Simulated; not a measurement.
**C5H5F3: one molecule under many settings**

Aim: run C5H5F3 under a spread of inputs, and see what each costs and gives.

Program: an electronic-structure code, Gaussian basis. Level of theory: the settings change from run to run. These are calculated values, not measurements.

## Step 1: The molecule

The geometry comes from an earlier relaxation with PBE0-D4 in a triple-zeta def2 set; it is a stationary point, not always the lowest conformer.

SMILES `F[C@H]1[C@H](F)C=C[C@@H]1F`, 13 atoms, charge 0, spin multiplicity 1.

Atoms are counted from 1 here; the program's logs count them from 0.

Bond lengths: F1–C2 1.383 Å, C2–C3 1.492 Å, C2–C7 1.525 Å, C2–H9 1.096 Å, C3–C4 1.328 Å, C3–H10 1.083 Å, C4–C5 1.492 Å, C4–H11 1.083 Å, C5–F6 1.383 Å, C5–C7 1.525 Å, C5–H12 1.096 Å, C7–F8 1.374 Å, C7–H13 1.094 Å. Angles: F1–C2–C3 112.0°, F1–C2–C7 111.8°, F1–C2–H9 106.7°, C3–C2–C7 103.4°, C3–C2–H9 112.8°, C7–C2–H9 110.1°, C2–C3–C4 111.6°, C2–C3–H10 122.0°, C4–C3–H10 126.4°, C3–C4–C5 111.6°, C3–C4–H11 126.4°, C5–C4–H11 122.0°, C4–C5–F6 112.0°, C4–C5–C7 103.4°, C4–C5–H12 112.8°, F6–C5–C7 111.8°, F6–C5–H12 106.8°, C7–C5–H12 110.1° and more.

## Step 2: RPA/cc-pVTZ

This run has charge -1, multiplicity 2.

Contents of in.yaml:

```yaml
crystal:
  periodic: [false, false, false]
  atoms:
    - {symbol: F, position_ang: [-1.214627, -1.998938, -0.553556]}
    - {symbol: C, position_ang: [-0.870489, -0.858599, 0.149151]}
    - {symbol: C, position_ang: [0.445407, -1.001834, 0.837746]}
    - {symbol: C, position_ang: [1.212937, 0.065855, 0.651628]}
    - {symbol: C, position_ang: [0.531388, 1.091660, -0.190695]}
    - {symbol: F, position_ang: [1.363006, 1.587061, -1.178399]}
    - {symbol: C, position_ang: [-0.656429, 0.334865, -0.776212]}
    - {symbol: F, position_ang: [-1.777607, 1.121251, -0.888272]}
    - {symbol: H, position_ang: [-1.693677, -0.655025, 0.843589]}
    - {symbol: H, position_ang: [0.689177, -1.871883, 1.434422]}
    - {symbol: H, position_ang: [2.199093, 0.228371, 1.068193]}
    - {symbol: H, position_ang: [0.181309, 1.953432, 0.389072]}
    - {symbol: H, position_ang: [-0.388987, -0.030915, -1.771968]}
basis:
  gaussian: {orbitals: cc-pVTZ}
total_charge: -1
magnetization: {spin_polarized: true, initial_magnetization: 1}
hamiltonian: {xc: {name: HF}}
correlation: {method: rpa}
```

Launch:

```sh
> dft run in.yaml --threads 4 --pin off --events-out ev --progress --plain --max-ram 11315MiB
```

Log:

```text
Functional definition: HF
  name "HF"
  cite "Fock, Z. Phys. 61, 126 (1930) doi:10.1007/BF01340294"
  parent pbe
  exchange = exact_x
  correlation = 0
1845 factors; integrals over basis functions are off by at most 9.1e-4 eV
mean field evaluation 1: about -13346.0403 eV, gradient 3.0e1 eV
mean field evaluation 2: about -13346.0479 eV, gradient 3.0e1 eV
mean field evaluation 4: about -13350.8360 eV, gradient 3.6e0 eV
mean field evaluation 8: about -13350.9358 eV, gradient 2.2e-1 eV
mean field evaluation 16: about -13349.4476 eV, gradient 2.1e-1 eV
mean field -13350.93680464 eV, -490.6378779805 hartree, gradient 7.3e-6 eV, S^2 0.766840; 1 other end points of the search recorded, 0 dependent functions left out
8 core orbitals not correlated: weight in the atoms' cores, before any rotation towards them, 1.000 or more for the frozen orbitals, at most 0.000 for the correlated occupied ones
reference -13350.93680464 eV, -490.6378779805 hartree; 24, 23 occupied and 278, 279 virtual orbitals, 1845 factors
Total energy: -13400.46761614 eV, -492.4581017298 hartree
```

Run time: 25 s. Hardware: 4 threads of Arm Neoverse V1, shared host; peak memory 1.2 GiB.

⟨S²⟩ 0.767.

## Step 3: MP2/def2-TZVP

Options: multiplicity 3.

in.yaml, as its differences from that of step 2:

```diff
@@ -17,6 +17,5 @@
 basis:
-  gaussian: {orbitals: cc-pVTZ}
-total_charge: -1
-magnetization: {spin_polarized: true, initial_magnetization: 1}
+  gaussian: {orbitals: def2-TZVP}
+magnetization: {spin_polarized: true, initial_magnetization: 2}
 hamiltonian: {xc: {name: HF}}
-correlation: {method: rpa}
+correlation: {method: mp2}
```

Same command.

Log:

```text
Functional definition: HF
  name "HF"
  cite "Fock, Z. Phys. 61, 126 (1930) doi:10.1007/BF01340294"
  parent pbe
  exchange = exact_x
  correlation = 0
1886 factors; integrals over basis functions are off by at most 8.8e-4 eV
mean field evaluation 1: about -13343.7183 eV, gradient 3.1e1 eV
mean field evaluation 2: about -13343.7226 eV, gradient 3.1e1 eV
mean field evaluation 4: about -13349.7773 eV, gradient 4.9e0 eV
mean field evaluation 8: about -13350.1452 eV, gradient 1.6e-1 eV
mean field evaluation 16: about -13350.1202 eV, gradient 1.3e0 eV
mean field -13350.14493234 eV, -490.6087772104 hartree, gradient 2.1e-6 eV, S^2 2.022835; 1 other end points of the search recorded, 0 dependent functions left out
8 core orbitals not correlated: weight in the atoms' cores, before any rotation towards them, 1.000 or more for the frozen orbitals, at most 0.000 for the correlated occupied ones
reference -13350.14493234 eV, -490.6087772104 hartree; 24, 22 occupied and 246, 248 virtual orbitals, 1886 factors
second order -40.15819556 eV of doubles, -0.00000000 eV of singles
Total energy: -13390.30312790 eV, -492.0845636769 hartree
```

Wall time 14 s (4 threads of Arm Neoverse V1, shared host); peak memory 1.1 GiB.

⟨S²⟩ 2.023.

## Step 4: wB97/def2-TZVP

in.yaml, as its differences from that of step 3:

```diff
@@ -18,4 +18,3 @@
   gaussian: {orbitals: def2-TZVP}
-magnetization: {spin_polarized: true, initial_magnetization: 2}
-hamiltonian: {xc: {name: HF}}
-correlation: {method: mp2}
+hamiltonian: {xc: {name: wB97}}
+output: {forces: true}
```

Same command.

Log (excerpt; [...] marks lines left out):

```text
Functional definition: wB97
  name "wB97"
  cite "Chai & Head-Gordon, J. Chem. Phys. 128, 084106 (2008) doi:10.1063/1.2834918"
  cite "Becke, J. Chem. Phys. 107, 8554 (1997) doi:10.1063/1.475007"
[...]
  # The coefficients of nought are those of the uniform gas.
[...]
      + integral(e_c_pw_opposite_spin*poly(b97_u_opposite, 1, cos1, cos2, cos3, cos4))
1588 factors; their error is unknown
467 factors; integrals over basis functions are off by at most 1.6e-5 eV
[...]
mean field -13419.75079579 eV, -493.1667455114 hartree, gradient 6.6e-5 eV, S^2 0.000000; 0 other end points of the search recorded, 0 dependent functions left out
[...]
reference -13419.75078629 eV, -493.1667451623 hartree; 31, 31 occupied and 247, 247 virtual orbitals, 1588 factors
Total energy: -13419.75078629 eV, -493.1667451623 hartree
[...]
Atom 3 at     1.212937     0.065855     0.651628 Å, force     0.063017    -0.209812     0.124875 eV/Å
Atom 4 at     0.531388     1.091660    -0.190695 Å, force    -0.273166     0.117937     0.206953 eV/Å
Atom 5 at     1.363006     1.587061    -1.178399 Å, force     0.228769     0.110306    -0.278025 eV/Å
Atom 6 at    -0.656429     0.334865    -0.776212 Å, force     0.278017    -0.220409    -0.117244 eV/Å
Atom 7 at    -1.777607     1.121251    -0.888272 Å, force    -0.345397     0.245438    -0.016584 eV/Å
Atom 8 at    -1.693677    -0.655025     0.843589 Å, force    -0.011888     0.008903     0.012181 eV/Å
Atom 9 at     0.689177    -1.871883     1.434422 Å, force     0.011206    -0.047014     0.024321 eV/Å
Atom 10 at     2.199093     0.228371     1.068193 Å, force     0.050991     0.009079     0.014913 eV/Å
Atom 11 at     0.181309     1.953432     0.389072 Å, force    -0.010027     0.010979     0.011883 eV/Å
Atom 12 at    -0.388987    -0.030915    -1.771968 Å, force     0.010862    -0.015097    -0.042429 eV/Å
Dipole moment:     0.206654    -0.057807     0.520676 e Å
```

It took 13 s on 4 threads of Arm Neoverse V1, shared host; peak memory 0.65 GiB.

Largest force 0.424 eV/Å, dipole 2.70 D.

## Step 5: r2SCAN0/aug-cc-pVDZ

Set apart from the defaults: density fitting with cc-pVTZ-jkfit, finite nuclei, high accuracy.

in.yaml, as its differences from that of step 4:

```diff
@@ -17,4 +17,5 @@
 basis:
-  gaussian: {orbitals: def2-TZVP}
-hamiltonian: {xc: {name: wB97}}
+  gaussian: {orbitals: aug-cc-pVDZ, fitting: {mean_field: cc-pVTZ-jkfit}, nuclear_model: gaussian}
+hamiltonian: {xc: {name: r2SCAN0}}
+accuracy: high
 output: {forces: true}
```

Launched as before.

Log (excerpt; [...] marks lines left out):

```text
Functional definition: r2SCAN0
  name "r2SCAN0"
  cite "Bursch, Neugebauer, Ehlert & Grimme, J. Chem. Phys. 156, 134105 (2022) doi:10.1063/5.0086040"
  cite "Furness, Kaplan, Ning, Perdew & Sun, J. Phys. Chem. Lett. 11, 8208 (2020) doi:10.1021/acs.jpclett.0c02405"
  cite "Furness, Kaplan, Ning, Perdew & Sun, J. Phys. Chem. Lett. 11, 9248 (2020) doi:10.1021/acs.jpclett.0c03077"
  parent r2scan
[...]
782 factors; integrals over basis functions are off by at most 2.1e-1 eV
[...]
mean field -13409.97166308 eV, -492.8073690128 hartree, gradient 3.2e-8 eV, S^2 0.000000; 0 other end points of the search recorded, 0 dependent functions left out
[...]
reference -13409.97166609 eV, -492.8073691235 hartree; 31, 31 occupied and 198, 198 virtual orbitals, 782 factors
Total energy: -13409.97166609 eV, -492.8073691235 hartree
[...]
Atom 3 at     1.212937     0.065855     0.651628 Å, force     0.154136     0.208841    -0.073063 eV/Å
Atom 4 at     0.531388     1.091660    -0.190695 Å, force    -0.215963    -0.056997     0.171907 eV/Å
Atom 5 at     1.363006     1.587061    -1.178399 Å, force     0.116573     0.058243    -0.143358 eV/Å
Atom 6 at    -0.656429     0.334865    -0.776212 Å, force     0.229135    -0.169172    -0.024800 eV/Å
Atom 7 at    -1.777607     1.121251    -0.888272 Å, force    -0.156675     0.112366    -0.001756 eV/Å
Atom 8 at    -1.693677    -0.655025     0.843589 Å, force    -0.045964    -0.013695     0.008940 eV/Å
Atom 9 at     0.689177    -1.871883     1.434422 Å, force     0.024110    -0.083578     0.056168 eV/Å
Atom 10 at     2.199093     0.228371     1.068193 Å, force     0.094414     0.014964     0.039353 eV/Å
Atom 11 at     0.181309     1.953432     0.389072 Å, force    -0.000866     0.048527    -0.001834 eV/Å
Atom 12 at    -0.388987    -0.030915    -1.771968 Å, force    -0.014474     0.002616    -0.045288 eV/Å
Dipole moment:     0.213157    -0.060583     0.531571 e Å
```

It took 20 s on 4 threads of Arm Neoverse V1, shared host; peak memory 0.61 GiB.

Largest force 0.286 eV/Å, dipole 2.77 D.

## Step 6: LC-wPBE/def2-TZVPD

Set apart from the defaults: the search for lower states set to full.

in.yaml, as its differences from that of step 5:

```diff
@@ -17,5 +17,5 @@
 basis:
-  gaussian: {orbitals: aug-cc-pVDZ, fitting: {mean_field: cc-pVTZ-jkfit}, nuclear_model: gaussian}
-hamiltonian: {xc: {name: r2SCAN0}}
-accuracy: high
+  gaussian: {orbitals: def2-TZVPD}
+hamiltonian: {xc: {name: LC-wPBE}}
+scf: {lower_state_search: full}
 output: {forces: true}
```

The command is unchanged.

Log (excerpt; [...] marks lines left out):

```text
Functional definition: LC-wPBE
  name "LC-wPBE"
  cite "Vydrov & Scuseria, J. Chem. Phys. 125, 234109 (2006) doi:10.1063/1.2409292"
  cite "Heyd & Scuseria, J. Chem. Phys. 120, 7274 (2004) doi:10.1063/1.1668634"
  cite "Ernzerhof & Perdew, J. Chem. Phys. 109, 3313 (1998) doi:10.1063/1.476928"
  cite "Perdew, Burke & Ernzerhof, Phys. Rev. Lett. 77, 3865 (1996) doi:10.1103/PhysRevLett.77.3865"
  parent pbe
[...]
1716 factors; their error is unknown
675 factors; integrals over basis functions are off by at most 3.3e-5 eV
[...]
mean field -13414.00431438 eV, -492.9555662147 hartree, gradient 6.8e-5 eV, S^2 0.000000; 0 other end points of the search recorded, 0 dependent functions left out
[...]
reference -13414.00431439 eV, -492.9555662150 hartree; 31, 31 occupied and 319, 319 virtual orbitals, 1716 factors
Total energy: -13414.00431439 eV, -492.9555662150 hartree
[...]
Atom 3 at     1.212937     0.065855     0.651628 Å, force    -0.204655    -0.333172     0.065644 eV/Å
Atom 4 at     0.531388     1.091660    -0.190695 Å, force    -0.166057     0.009668     0.070833 eV/Å
Atom 5 at     1.363006     1.587061    -1.178399 Å, force     0.038987     0.005732    -0.057865 eV/Å
Atom 6 at    -0.656429     0.334865    -0.776212 Å, force     0.179585    -0.127715     0.008676 eV/Å
Atom 7 at    -1.777607     1.121251    -0.888272 Å, force    -0.084641     0.061308     0.002380 eV/Å
Atom 8 at    -1.693677    -0.655025     0.843589 Å, force     0.052280    -0.009723    -0.034194 eV/Å
Atom 9 at     0.689177    -1.871883     1.434422 Å, force    -0.002849     0.016372    -0.010644 eV/Å
Atom 10 at     2.199093     0.228371     1.068193 Å, force    -0.018244    -0.004288    -0.006667 eV/Å
Atom 11 at     0.181309     1.953432     0.389072 Å, force     0.021078    -0.053641    -0.026477 eV/Å
Atom 12 at    -0.388987    -0.030915    -1.771968 Å, force    -0.013225     0.016200     0.037818 eV/Å
Dipole moment:     0.213931    -0.060638     0.534454 e Å
```

It took 11 s on 4 threads of Arm Neoverse V1, shared host; peak memory 1.1 GiB.

Largest force 0.397 eV/Å, dipole 2.78 D.

## Step 7: SVWN5/ANO-RCC-VTZP

Options: charge +1, multiplicity 2.

in.yaml, as its differences from that of step 6:

```diff
@@ -17,5 +17,6 @@
 basis:
-  gaussian: {orbitals: def2-TZVPD}
-hamiltonian: {xc: {name: LC-wPBE}}
-scf: {lower_state_search: full}
+  gaussian: {orbitals: ANO-RCC-VTZP}
+total_charge: 1
+magnetization: {spin_polarized: true, initial_magnetization: 1}
+hamiltonian: {xc: {name: SVWN5}}
 output: {forces: true}
```

Launched as before.

Log (excerpt; [...] marks lines left out):

```text
Functional definition: SVWN5
  name "SVWN5"
  cite "Dirac, Proc. Camb. Phil. Soc. 26, 376 (1930) doi:10.1017/S0305004100016108"
  cite "Slater, Phys. Rev. 81, 385 (1951) doi:10.1103/PhysRev.81.385"
  cite "Vosko, Wilk & Nusair, Can. J. Phys. 58, 1200 (1980) doi:10.1139/p80-159"
[...]
1981 factors; their error is unknown
[...]
mean field -13321.17511609 eV, -489.5441560994 hartree, gradient 4.3e-6 eV, S^2 0.750758; 20 other end points of the search recorded, 0 dependent functions left out
[...]
reference -13321.17519043 eV, -489.5441588313 hartree; 31, 30 occupied and 279, 280 virtual orbitals, 1981 factors
Total energy: -13321.17519043 eV, -489.5441588313 hartree
Relativity: scalar
Atom 0 at    -1.214627    -1.998938    -0.553556 Å, force     0.066453     1.001559     0.298969 eV/Å
Atom 1 at    -0.870489    -0.858599     0.149151 Å, force     0.598545    -0.952265    -1.034069 eV/Å
[...]
Atom 3 at     1.212937     0.065855     0.651628 Å, force     0.153505     1.964192    -0.649810 eV/Å
Atom 4 at     0.531388     1.091660    -0.190695 Å, force     2.094737     0.035875    -0.432613 eV/Å
Atom 5 at     1.363006     1.587061    -1.178399 Å, force    -0.668488    -0.407106     1.038756 eV/Å
Atom 6 at    -0.656429     0.334865    -0.776212 Å, force    -1.786393     0.189460    -0.569208 eV/Å
Atom 7 at    -1.777607     1.121251    -0.888272 Å, force     0.964145    -0.730383     0.244598 eV/Å
Atom 8 at    -1.693677    -0.655025     0.843589 Å, force    -0.288170     0.010203     0.697940 eV/Å
Atom 9 at     0.689177    -1.871883     1.434422 Å, force     0.007729    -0.291683     0.380002 eV/Å
Atom 10 at     2.199093     0.228371     1.068193 Å, force     0.660804    -0.060212    -0.252878 eV/Å
Atom 11 at     0.181309     1.953432     0.389072 Å, force    -0.508957     0.437066     0.267350 eV/Å
Atom 12 at    -0.388987    -0.030915    -1.771968 Å, force     0.176168    -0.050129    -0.422391 eV/Å
Dipole moment:     0.499438    -0.088245     0.830545 e Å
```

It took 49 s on 4 threads of Arm Neoverse V1, shared host; peak memory 2.1 GiB.

Largest force 2.139 eV/Å, ⟨S²⟩ 0.751.

(Continued in part 2 of 2.)
